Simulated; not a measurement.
# Ba2Pb3: from a guess to a relaxed structure, part 2 of 3

Aim: relax a trial structure of Ba2Pb3 and see where it ends.

DFT PBE, scalar-relativistic, plane waves, PAW. Earlier steps stand in the parts before.

### 3 Rough relaxation on the coarse mesh

File input.yaml:

```yaml
crystal:
  lattice:
    - [5.28782829, 0.0, 0.0]
    - [-2.64391415, 4.57939363, 0.0]
    - [0.0, 0.0, 6.57652797]
  atoms:
    - { symbol: Ba, position: [0.66666667, 0.33333333, 0.3216702] }
    - { symbol: Ba, position: [0.33333333, 0.66666667, 0.6783298] }
    - { symbol: Pb, position: [0.66666667, 0.33333333, 0.80654472] }
    - { symbol: Pb, position: [0.33333333, 0.66666667, 0.19345528] }
    - { symbol: Pb, position: [0.0, 0.0, 0.0] }
basis:
  ecutwfc: 420
kpoints:
  mp_grid: { grid: [6, 6, 4] }
hamiltonian:
  xc: pbe
scf:
  occupations: { method: gaussian, width: 0.1 }
  lower_state_search: "off"
output:
  forces: true
  stress: true
  eigenvalues: true
relax:
  adjacent_minimum: "off"
  f_tol: 0.04
  max_steps: 70
  cell: { stress_tol: 0.4 }
```

Command:

```bash
$ dft run input.yaml --threads 1 --pin off --max-ram 2560MiB --backend cpu --events-out ev --progress --plain --runs-dir out
```

Log:

```text
Warning: RAYON_NUM_THREADS=1 ignored (pool sized by the plan → 1); use --threads N
Engine: dft, aarch64-unknown-linux-gnu
Pseudopotentials: kind: paw
Pseudopotential: Ba, paw, valence charge 10, recommended cutoff 420 eV (normal), Ba.paw
Pseudopotential: Pb, paw, valence charge 14, recommended cutoff 420 eV (normal), Pb.paw
Functional definition: PBE
  parameter kappa = 0.804
  parameter beta = 0.06672455060314922
  exchange = pbe_x(kappa = kappa, mu = beta*pi^2/3)
  correlation = pbe_c(beta = beta)
Crystal: 5 atoms, lattice volume = 159.251 Å³
Basis set: ecut = 420 eV, 3087 PW (Γ), exchange–correlation on 72×72×90 points (8 copies of the dense FFT grid, shifted against one another)
Bands: 38, of which v1, the nominal top of the filled ones, is band 31 counted from 1 (30 counted from 0)
Symmetry: 12 space group operations
Space group: P-3m1 (ITA 164), of the structure as read, at distance tolerance 5.4e-5 Å
k-points: 24 of 144
Non-local potential: Ba, projectors of the file, l = 0: 3, l = 1: 2, l = 2: 2, l = 3: 2
Non-local potential: Pb, projectors of the file, l = 0: 2, l = 1: 2, l = 2: 2, l = 3: 2
PAW form: soft (Blöchl's): semilocal exchange-correlation on the pseudo side does not see the compensation charge
PAW one-centre angular grid: Ba, 194 points (default); XC on 64 Gauss nodes
PAW one-centre angular grid: Pb, 590 points (default); XC on 64 Gauss nodes
Initial density: superposition of atomic densities (neutral atoms: chi_scale 0, normalization atom), corrected by the library's trained network
Initial wavefunctions: pseudopotential atomic-orbital guess
Functional: x = pbe(κ = 0.804, μ = 0.2195149727645171), c = pbe(β = 0.06672455060314922)
SCF iter   1: F=—  HF=-47617.861139 eV  |F-HF|=—  |Δ(HF+E_count)|=         —  Δρ=2.40e-3  dr2=2.54e-2  ethr=1.77e-3  ⟨swp⟩=11.3  Hψ=5293  notcnv=0  defer=1
preconditioner: auto → LDOS  [metal: Δε(μ)=0.045 eV  Ē_g=14.525 eV  σ=0.100 eV  W_gap=0.25  n_scr=22 (ndim 8)  ℏωp=22.4 eV  f_vac=0.015  D(μ)=5.47/eV (n_scr^D=40)  β→1.0]
SCF iter   2: F=—  HF=-47617.857967 eV  |F-HF|=—  |Δ(HF+E_count)|=   3.17e-3  Δρ=1.15e-3  dr2=4.17e-3  ethr=4.10e-5  ⟨swp⟩=2.6  Hψ=1803  notcnv=0  defer=3
SCF iter   3: F=—  HF=-47617.857648 eV  |F-HF|=—  |Δ(HF+E_count)|=   3.19e-4  Δρ=6.16e-4  dr2=1.00e-3  ethr=6.73e-6  ⟨swp⟩=2.0  Hψ=1578  notcnv=0  defer=3
SCF iter   4: F=—  HF=-47617.857394 eV  |F-HF|=—  |Δ(HF+E_count)|=   2.54e-4  Δρ=2.02e-4  dr2=1.03e-4  ethr=1.62e-6  ⟨swp⟩=2.0  Hψ=1580  notcnv=0  defer=3
SCF iter   5: F=—  HF=-47617.857382 eV  |F-HF|=—  |Δ(HF+E_count)|=   1.19e-5  Δρ=5.93e-5  dr2=9.04e-6  ethr=1.66e-7  ⟨swp⟩=2.0  Hψ=1512  notcnv=0  defer=3
SCF iter   6: F=—  HF=-47617.857375 eV  |F-HF|=—  |Δ(HF+E_count)|=   7.00e-6  Δρ=2.78e-5  dr2=2.52e-6  ethr=1.46e-8  ⟨swp⟩=2.0  Hψ=1561  notcnv=0  defer=3
SCF iter   7: F=-47617.857375 eV  HF=-47617.857375 eV  |F-HF|=7.49e-10  |Δ(HF+E_count)|=   5.35e-7  Δρ=5.67e-6  dr2=5.61e-8  ethr=1.61e-10  ⟨swp⟩=10.2  Hψ=6200  notcnv=0
SCF 1 converged in 7 iterations: F = -47617.857375 eV  dr2 = 5.61e-8
relax step   1: F+E_penalty+E_count = -47617.85737490 eV  Δ(F+E_penalty+E_count) = +0.000e0 eV  max|allowed force component| = 1.210e0 eV/Å  Δτ_max = 0.0000 Å  P = +12.647 GPa  Ω = 159.251 Å³  (7 SCF iters, dr2 threshold 1.00e-7 eV, accepted)
Crystal: 5 atoms, lattice volume = 180.789 Å³
Basis set: ecut = 420 eV, 3509 PW (Γ), exchange–correlation on 72×72×90 points (8 copies of the dense FFT grid, shifted against one another)
Initial density: handed on by an earlier stage of this run
Initial wavefunctions: those handed on with the density
iter 1 solved again at ethr=1.33e-3 eV; its pass at ethr=3.10e-3 eV (dr2=8.26e-1 eV) is discarded
SCF iter   1: F=—  HF=-47619.403684 eV  |F-HF|=—  |Δ(HF+E_count)|=         —  Δρ=8.71e-3  dr2=8.25e-1  ethr=1.33e-3  ⟨swp⟩=1.0  Hψ=6048  notcnv=0
preconditioner: auto → LDOS  [metal: Δε(μ)=0.047 eV  Ē_g=14.586 eV  σ=0.100 eV  W_gap=0.26  n_scr=34 (ndim 8)  ℏωp=21.0 eV  f_vac=0.032  D(μ)=6.29/eV (n_scr^D=52)  β→1.0]
SCF iter   2: F=—  HF=-47619.234684 eV  |F-HF|=—  |Δ(HF+E_count)|=   1.69e-1  Δρ=4.74e-3  dr2=5.49e-2  ethr=1.33e-3  ⟨swp⟩=3.9  Hψ=1607  notcnv=0
SCF iter   3: F=—  HF=-47619.228533 eV  |F-HF|=—  |Δ(HF+E_count)|=   6.15e-3  Δρ=2.80e-3  dr2=3.10e-2  ethr=8.86e-5  ⟨swp⟩=2.7  Hψ=1916  notcnv=0  defer=16
SCF iter   4: F=—  HF=-47619.221614 eV  |F-HF|=—  |Δ(HF+E_count)|=   6.92e-3  Δρ=7.39e-4  dr2=1.54e-3  ethr=5.00e-5  ⟨swp⟩=2.1  Hψ=1563  notcnv=0  defer=16
SCF iter   5: F=—  HF=-47619.221597 eV  |F-HF|=—  |Δ(HF+E_count)|=   1.66e-5  Δρ=3.64e-4  dr2=3.57e-4  ethr=2.48e-6  ⟨swp⟩=2.0  Hψ=1628  notcnv=0  defer=17
SCF iter   6: F=—  HF=-47619.221548 eV  |F-HF|=—  |Δ(HF+E_count)|=   4.97e-5  Δρ=1.30e-4  dr2=4.66e-5  ethr=5.76e-7  ⟨swp⟩=2.0  Hψ=1628  notcnv=0  defer=17
SCF iter   7: F=—  HF=-47619.221541 eV  |F-HF|=—  |Δ(HF+E_count)|=   6.85e-6  Δρ=2.97e-5  dr2=1.41e-6  ethr=7.51e-8  ⟨swp⟩=2.1  Hψ=1565  notcnv=0  defer=17
SCF iter   8: F=-47619.221540 eV  HF=-47619.221541 eV  |F-HF|=9.23e-8  |Δ(HF+E_count)|=   2.88e-7  Δρ=6.57e-6  dr2=1.65e-7  ethr=8.06e-10  ⟨swp⟩=11.4  Hψ=5565  notcnv=0
SCF 2 converged in 8 iterations: F = -47619.221540 eV  dr2 = 1.65e-7
relax step   2: F+E_penalty+E_count = -47619.22154041 eV  Δ(F+E_penalty+E_count) = -1.364e0 eV  max|allowed force component| = 2.388e-1 eV/Å  Δτ_max = 0.1136 Å  P = +5.416 GPa  Ω = 180.789 Å³  energy of the carried Pulay correction = -1.638e-3 eV  (8 SCF iters, dr2 threshold 5.00e-7 eV, accepted)
Crystal: 5 atoms, lattice volume = 199.820 Å³
Basis set: ecut = 420 eV, 3925 PW (Γ), exchange–correlation on 72×72×90 points (8 copies of the dense FFT grid, shifted against one another)
iter 1 solved again at ethr=3.83e-4 eV; its pass at ethr=3.10e-3 eV (dr2=2.37e-1 eV) is discarded
SCF iter   1: F=—  HF=-47619.720472 eV  |F-HF|=—  |Δ(HF+E_count)|=         —  Δρ=4.92e-3  dr2=2.41e-1  ethr=3.83e-4  ⟨swp⟩=2.0  Hψ=6098  notcnv=0
preconditioner: auto → LDOS  [metal: Δε(μ)=0.021 eV  Ē_g=14.334 eV  σ=0.100 eV  W_gap=0.12  n_scr=40 (ndim 8)  ℏωp=20.0 eV  f_vac=0.040  D(μ)=6.32/eV (n_scr^D=52)  β→1.0]
SCF iter   2: F=—  HF=-47619.664034 eV  |F-HF|=—  |Δ(HF+E_count)|=   5.64e-2  Δρ=2.43e-3  dr2=1.70e-2  ethr=3.83e-4  ⟨swp⟩=3.8  Hψ=1800  notcnv=0
SCF iter   3: F=—  HF=-47619.662622 eV  |F-HF|=—  |Δ(HF+E_count)|=   1.41e-3  Δρ=1.58e-3  dr2=7.09e-3  ethr=2.74e-5  ⟨swp⟩=2.7  Hψ=2011  notcnv=0
SCF iter   4: F=—  HF=-47619.660523 eV  |F-HF|=—  |Δ(HF+E_count)|=   2.10e-3  Δρ=3.78e-4  dr2=4.86e-4  ethr=1.14e-5  ⟨swp⟩=2.2  Hψ=1671  notcnv=0
SCF iter   5: F=—  HF=-47619.660642 eV  |F-HF|=—  |Δ(HF+E_count)|=   1.19e-4  Δρ=1.47e-4  dr2=7.31e-5  ethr=7.83e-7  ⟨swp⟩=2.4  Hψ=1767  notcnv=0
SCF iter   6: F=—  HF=-47619.660638 eV  |F-HF|=—  |Δ(HF+E_count)|=   3.64e-6  Δρ=7.30e-5  dr2=2.09e-5  ethr=1.18e-7  ⟨swp⟩=2.5  Hψ=1887  notcnv=0
SCF iter   7: F=-47619.660633 eV  HF=-47619.660633 eV  |F-HF|=1.03e-7  |Δ(HF+E_count)|=   4.91e-6  Δρ=9.98e-6  dr2=2.45e-7  ethr=8.06e-10  ⟨swp⟩=8.5  Hψ=6718  notcnv=0
SCF 3 converged in 7 iterations: F = -47619.660633 eV  dr2 = 2.45e-7
relax step   3: F+E_penalty+E_count = -47619.66063311 eV  Δ(F+E_penalty+E_count) = -4.391e-1 eV  max|allowed force component| = 1.625e-1 eV/Å  Δτ_max = 0.0512 Å  P = +1.757 GPa  Ω = 199.820 Å³  energy of the carried Pulay correction = -2.922e-3 eV  (7 SCF iters, dr2 threshold 5.00e-7 eV, accepted)
Crystal: 5 atoms, lattice volume = 210.928 Å³
Basis set: ecut = 420 eV, 4189 PW (Γ), exchange–correlation on 72×72×90 points (8 copies of the dense FFT grid, shifted against one another)
iter 1 solved again at ethr=8.56e-5 eV; its pass at ethr=3.10e-3 eV (dr2=5.31e-2 eV) is discarded
SCF iter   1: F=—  HF=-47619.764545 eV  |F-HF|=—  |Δ(HF+E_count)|=         —  Δρ=3.05e-3  dr2=5.36e-2  ethr=8.56e-5  ⟨swp⟩=2.0  Hψ=6332  notcnv=0
preconditioner: auto → LDOS  [metal: Δε(μ)=0.017 eV  Ē_g=14.185 eV  σ=0.100 eV  W_gap=0.10  n_scr=40 (ndim 8)  ℏωp=19.5 eV  f_vac=0.039  D(μ)=6.02/eV (n_scr^D=40)  β→1.0]
SCF iter   2: F=—  HF=-47619.751865 eV  |F-HF|=—  |Δ(HF+E_count)|=   1.27e-2  Δρ=1.83e-3  dr2=1.18e-2  ethr=8.56e-5  ⟨swp⟩=2.1  Hψ=1520  notcnv=0
SCF iter   3: F=—  HF=-47619.749933 eV  |F-HF|=—  |Δ(HF+E_count)|=   1.93e-3  Δρ=8.69e-4  dr2=2.46e-3  ethr=1.91e-5  ⟨swp⟩=2.2  Hψ=1632  notcnv=0
SCF iter   4: F=—  HF=-47619.749329 eV  |F-HF|=—  |Δ(HF+E_count)|=   6.04e-4  Δρ=3.11e-4  dr2=4.25e-4  ethr=3.97e-6  ⟨swp⟩=2.0  Hψ=1669  notcnv=0
SCF iter   5: F=—  HF=-47619.749247 eV  |F-HF|=—  |Δ(HF+E_count)|=   8.24e-5  Δρ=1.36e-4  dr2=6.19e-5  ethr=6.86e-7  ⟨swp⟩=2.0  Hψ=1506  notcnv=0
SCF iter   6: F=—  HF=-47619.749232 eV  |F-HF|=—  |Δ(HF+E_count)|=   1.42e-5  Δρ=3.94e-5  dr2=4.89e-6  ethr=9.98e-8  ⟨swp⟩=2.7  Hψ=1980  notcnv=0
SCF iter   7: F=-47619.749232 eV  HF=-47619.749232 eV  |F-HF|=9.28e-9  |Δ(HF+E_count)|=   8.04e-7  Δρ=5.36e-6  dr2=1.10e-7  ethr=8.06e-10  ⟨swp⟩=8.3  Hψ=6820  notcnv=0
SCF 4 converged in 7 iterations: F = -47619.749232 eV  dr2 = 1.10e-7
relax step   4: F+E_penalty+E_count = -47619.74923155 eV  Δ(F+E_penalty+E_count) = -8.860e-2 eV  max|allowed force component| = 8.764e-2 eV/Å  Δτ_max = 0.0565 Å  P = +0.234 GPa  Ω = 210.928 Å³  energy of the carried Pulay correction = -3.612e-3 eV  (7 SCF iters, dr2 threshold 5.00e-7 eV, accepted)
Crystal: 5 atoms, lattice volume = 213.604 Å³
Basis set: ecut = 420 eV, 4201 PW (Γ), exchange–correlation on 72×72×90 points (8 copies of the dense FFT grid, shifted against one another)
iter 1 solved again at ethr=1.06e-5 eV; its pass at ethr=3.10e-3 eV (dr2=6.58e-3 eV) is discarded
SCF iter   1: F=—  HF=-47619.759095 eV  |F-HF|=—  |Δ(HF+E_count)|=         —  Δρ=1.19e-3  dr2=6.04e-3  ethr=1.06e-5  ⟨swp⟩=3.0  Hψ=5760  notcnv=0
preconditioner: auto → LDOS  [metal: Δε(μ)=0.031 eV  Ē_g=14.114 eV  σ=0.100 eV  W_gap=0.18  n_scr=40 (ndim 8)  ℏωp=19.3 eV  f_vac=0.037  D(μ)=5.56/eV (n_scr^D=34)  β→1.0]
SCF iter   2: F=—  HF=-47619.757899 eV  |F-HF|=—  |Δ(HF+E_count)|=   1.20e-3  Δρ=7.71e-4  dr2=2.13e-3  ethr=9.75e-6  ⟨swp⟩=2.5  Hψ=1573  notcnv=0
SCF iter   3: F=—  HF=-47619.757396 eV  |F-HF|=—  |Δ(HF+E_count)|=   5.04e-4  Δρ=2.29e-4  dr2=1.91e-4  ethr=3.44e-6  ⟨swp⟩=2.0  Hψ=1617  notcnv=0
SCF iter   4: F=—  HF=-47619.757298 eV  |F-HF|=—  |Δ(HF+E_count)|=   9.79e-5  Δρ=5.36e-5  dr2=1.74e-5  ethr=3.08e-7  ⟨swp⟩=3.2  Hψ=2305  notcnv=0
SCF iter   5: F=—  HF=-47619.757298 eV  |F-HF|=—  |Δ(HF+E_count)|=   3.94e-8  Δρ=2.33e-5  dr2=1.88e-6  ethr=2.81e-8  ⟨swp⟩=2.8  Hψ=1499  notcnv=0
SCF iter   6: F=-47619.757298 eV  HF=-47619.757298 eV  |F-HF|=8.57e-8  |Δ(HF+E_count)|=   9.43e-9  Δρ=7.84e-6  dr2=2.32e-7  ethr=8.06e-10  ⟨swp⟩=9.5  Hψ=5688  notcnv=0
SCF 5 converged in 6 iterations: F = -47619.757298 eV  dr2 = 2.32e-7
relax step   5: F+E_penalty+E_count = -47619.75729775 eV  Δ(F+E_penalty+E_count) = -8.066e-3 eV  max|allowed force component| = 3.731e-2 eV/Å  Δτ_max = 0.0270 Å  P = -0.055 GPa  Ω = 213.604 Å³  energy of the carried Pulay correction = -3.772e-3 eV  (6 SCF iters, dr2 threshold 5.00e-7 eV, accepted)
Basis set: ecut = 420 eV, 4201 PW (Γ), exchange–correlation on 80×80×100 points (8 copies of the dense FFT grid, shifted against one another)
Initial wavefunctions: pseudopotential atomic-orbital guess (no wavefunctions were taken with the density)
iter 1 solved again at ethr=4.26e-7 eV; its pass at ethr=3.10e-3 eV (dr2=2.64e-4 eV) is discarded
SCF iter   1: F=—  HF=-47619.767400 eV  |F-HF|=—  |Δ(HF+E_count)|=         —  Δρ=2.02e-4  dr2=1.83e-5  ethr=4.26e-7  ⟨swp⟩=3.2  Hψ=7540  notcnv=0
preconditioner: auto → LDOS  [metal: Δε(μ)=0.034 eV  Ē_g=14.093 eV  σ=0.100 eV  W_gap=0.19  n_scr=40 (ndim 8)  ℏωp=19.3 eV  f_vac=0.035  D(μ)=5.48/eV (n_scr^D=34)  β→1.0]
SCF iter   2: F=—  HF=-47619.767529 eV  |F-HF|=—  |Δ(HF+E_count)|=   1.30e-4  Δρ=4.43e-5  dr2=3.13e-6  ethr=2.95e-8  ⟨swp⟩=2.0  Hψ=1666  notcnv=0
SCF iter   3: F=—  HF=-47619.767490 eV  |F-HF|=—  |Δ(HF+E_count)|=   3.88e-5  Δρ=1.27e-5  dr2=2.94e-7  ethr=5.05e-9  ⟨swp⟩=2.0  Hψ=1613  notcnv=0
SCF iter   4: F=—  HF=-47619.767490 eV  |F-HF|=—  |Δ(HF+E_count)|=   4.85e-8  Δρ=2.49e-6  dr2=1.92e-8  ethr=4.75e-10  ⟨swp⟩=2.0  Hψ=1616  notcnv=0
SCF iter   5: F=-47619.767490 eV  HF=-47619.767490 eV  |F-HF|=6.18e-10  |Δ(HF+E_count)|=   4.90e-9  Δρ=7.09e-7  dr2=1.98e-9  ethr=5.16e-12  ⟨swp⟩=7.2  Hψ=4154  notcnv=0
SCF 6 converged in 5 iterations: F = -47619.767490 eV  dr2 = 1.98e-9
relax step   6: F+E_penalty+E_count = -47619.76749042 eV  Δ(F+E_penalty+E_count) = -1.019e-2 eV  max|allowed force component| = 3.766e-2 eV/Å  Δτ_max = 0.0000 Å  P = +0.046 GPa  Ω = 213.604 Å³  stress off target by 2.84e-1 GPa  SCF on the basis re-selected at this cell (its energy is not comparable with the rows above)  (5 SCF iters)
basis re-selected at this cell: Δ(F+E_penalty+E_count) = -1.019e-2 eV, ΔP = +0.101 GPa vs the last step (what re-selecting the basis moved, of the pressure what is left beyond the Pulay correction that the steps carried, after the strain that the cell walked since its last selection, with what the two solves' SCF thresholds leave and, on support functions, any second-order correction that the steps lacked; it is no measure of the basis error at this ecutwfc). The dense FFT grid was sized anew with the basis: this SCF ran on 40×40×50 points, the steps before it on 36×36×45, so part of this shift can come from that change (see relax.cell in the input reference). This SCF's stress stands 2.84e-1 GPa from its target on what of the cell is left free (relax.cell.stress_tol is 4.00e-1 GPa) and its largest allowed force component is 3.77e-2 eV/Å (relax.f_tol is 4.00e-2 eV/Å): within both
SCF converged after 5 iterations
Free energy (F): -47619.767490 eV
Harris-Foulkes:  -47619.767490 eV  (|F-HF|=6.18e-10)
Internal energy: -47619.740114 eV  (E = F + TS)
E sigma→0 (E₀):  -47619.753802 eV
Entropy (-TS):   -0.027377 eV (-5.475 meV/atom)
Fermi energy:    7.848718 eV
--- Per-component energies (eV) ---
  E_band       = -354.787820
  E_kinetic    = 1204.418580
  E_local      = -5085.858766  (includes V_loc(G=0)·N_el)
  E_nonlocal   = 1162.347691
  E_hartree    = 2056.549514
  E_xc         = -995.894303
  E_vxc        = -665.775356  (∫ρ·V_xc dr)
  E_paw        = -41672.521237  (= ΣΔE_a)
  E_vpaw       = -1083.018438  (= ΣTr[D̂ρ^β])
  E_aug_tail   = 0.000139  (compensation charges beyond the density's cutoff)
  E_ewald      = -4288.781731
  E_smearing   = -0.027377  (= −TS)
  E_closure    = 0.000000  (closes the sum)
  Σ components = -47619.767490   (vs F -47619.767490, Δ=0.00e0)
--- Forces (eV/Å), atoms counted from 1 ---
  atom   1  Ba     0.00000000    -0.00000000    -0.03760214
  atom   2  Ba    -0.00000000     0.00000000     0.03760214
  atom   3  Pb     0.00000000    -0.00000000     0.03765609
  atom   4  Pb    -0.00000000     0.00000000    -0.03765609
  atom   5  Pb    -0.00000000     0.00000000     0.00000000
  max |Σ_I F_I| component: 2.78e-17 eV/Å
--- Stress (GPa, compression-positive) ---
       -0.072805       0.000000      -0.000000
        0.000000      -0.072805       0.000000
       -0.000000      -0.000000       0.283919
  P = ⅓ Tr σ = 0.0461 GPa (0.461 kbar)
--- Band table (eV; the first three rows and the last of 24) ---
  k-point 0: bands = ["-20.6908", "-20.6598", "-8.9666", "-8.9666", "-8.9356", "-8.9356", "-8.8836", "-8.8461", "-8.8461", "-8.7981", "-8.7769", "-8.7769", "-8.7677", "-8.7403", "-8.7403", "-8.7400", "-8.7400", "-6.0588", "-5.9425", "-5.9425", "-5.8292", "-5.8292", "-5.8084", "-1.8174", "0.0075", "1.3478", "6.2848", "6.2848", "6.4607", "6.8780", "6.8780", "7.4833", "8.9506", "9.0323", "9.0323", "9.0627", "9.0627", "9.6700"]
  k-point 1: bands = ["-20.6902", "-20.6603", "-8.9663", "-8.9663", "-8.9357", "-8.9357", "-8.8835", "-8.8470", "-8.8470", "-8.8073", "-8.7771", "-8.7771", "-8.7686", "-8.7408", "-8.7408", "-8.7388", "-8.7388", "-6.0224", "-5.9369", "-5.9369", "-5.8467", "-5.8338", "-5.8338", "-1.7433", "0.0059", "1.3769", "6.2222", "6.2723", "6.2723", "6.7328", "6.7328", "6.9729", "8.5632", "9.2331", "9.2331", "9.5278", "9.5278", "10.1399"]
  k-point 2: bands = ["-20.6896", "-20.6608", "-8.9661", "-8.9661", "-8.9359", "-8.9359", "-8.8834", "-8.8479", "-8.8479", "-8.8158", "-8.7773", "-8.7773", "-8.7701", "-8.7409", "-8.7409", "-8.7381", "-8.7381", "-5.9361", "-5.9347", "-5.9307", "-5.9307", "-5.8391", "-5.8391", "-1.6655", "-0.0004", "1.4096", "6.2530", "6.2572", "6.2741", "6.2741", "6.5921", "6.5921", "8.4627", "9.8135", "9.8135", "10.0667", "10.0667", "10.1859"]
  k-point 23: bands = ["-20.6740", "-20.6740", "-8.9704", "-8.9704", "-8.9261", "-8.9125", "-8.9125", "-8.8208", "-8.8204", "-8.7970", "-8.7970", "-8.7666", "-8.7666", "-8.7591", "-8.7460", "-8.7358", "-8.7358", "-6.0854", "-6.0854", "-5.9900", "-5.8696", "-5.7921", "-5.7921", "-0.3420", "-0.1914", "-0.1914", "5.3962", "5.3962", "6.5127", "7.6823", "7.6934", "7.6934", "8.7151", "9.4940", "9.8260", "9.8260", "10.4667", "10.4667"]
--- Relaxed structure (5 steps of the walk, 5 accepted, 1 SCFs on fresh bases) ---
  F+E_penalty+E_count = -47619.76749042 eV   max|allowed force component| = 3.766e-2 eV/Å   (the final SCF, on the basis selected at the relaxed cell)
  cell:  # Å, volume = 213.6039 Å³
    - [5.7497282452436576, 3.1389134319054606e-9, -2.3695880682084563e-26]
    - [-2.874864125340208, 4.979410723668474, -3.758993393262897e-17]
    - [1.651294114317542e-32, -5.398340303333437e-17, 7.4607759131834515]
  atoms:
    - { symbol: Ba, position: [0.6666666666666667, 0.3333333333333333, 0.3124451426009874] }
    - { symbol: Ba, position: [0.33333333333333337, 0.6666666666666666, 0.6875548573990127] }
    - { symbol: Pb, position: [0.6666666666666667, 0.3333333333333333, 0.8442979420450548] }
    - { symbol: Pb, position: [0.33333333333333337, 0.6666666666666666, 0.15570205795494516] }
    - { symbol: Pb, position: [4.4303011561880225e-36, -1.542069475458535e-35, -6.330599309143269e-19] }
```

Wall time 2.7 min (1 thread of Arm Neoverse N1, shared host); peak memory 0.52 GiB.

The steps of the relaxation:

```
step  energy from step 1 (eV/cell)  largest force component (eV/Å)  pressure (GPa)  volume (Å³)
   1                        0.0000                          1.2100           12.65       159.25
   2                       -1.3642                          0.2388            5.42       180.79
   3                       -1.8033                          0.1625            1.76       199.82
   4                       -1.8919                          0.0876            0.23       210.93
   5                       -1.8999                          0.0373           -0.05       213.60
   6                       -1.9101                          0.0377            0.05       213.60
```

Step 1 is the start. Step 6 repeats the geometry before it on a plane-wave basis chosen anew for that cell, so its energy need not be comparable with the rows above.

|  | before | after | change |
| --- | --- | --- | --- |
| a (Å) | 5.288 | 5.750 | +8.7 % |
| b (Å) | 5.288 | 5.750 | +8.7 % |
| c (Å) | 6.577 | 7.461 | +13.4 % |
| volume (Å³/atom) | 31.85 | 42.72 | +34.1 % |
| shortest distance (Å) | 3.167 | 3.493 | +10.3 % |
| space group (0.01 Å) | P-3m1 | P-3m1 | same |

The run keeps the 12 symmetry operations of the start, so it could not have lowered the symmetry.

[end of part 2 of 3]
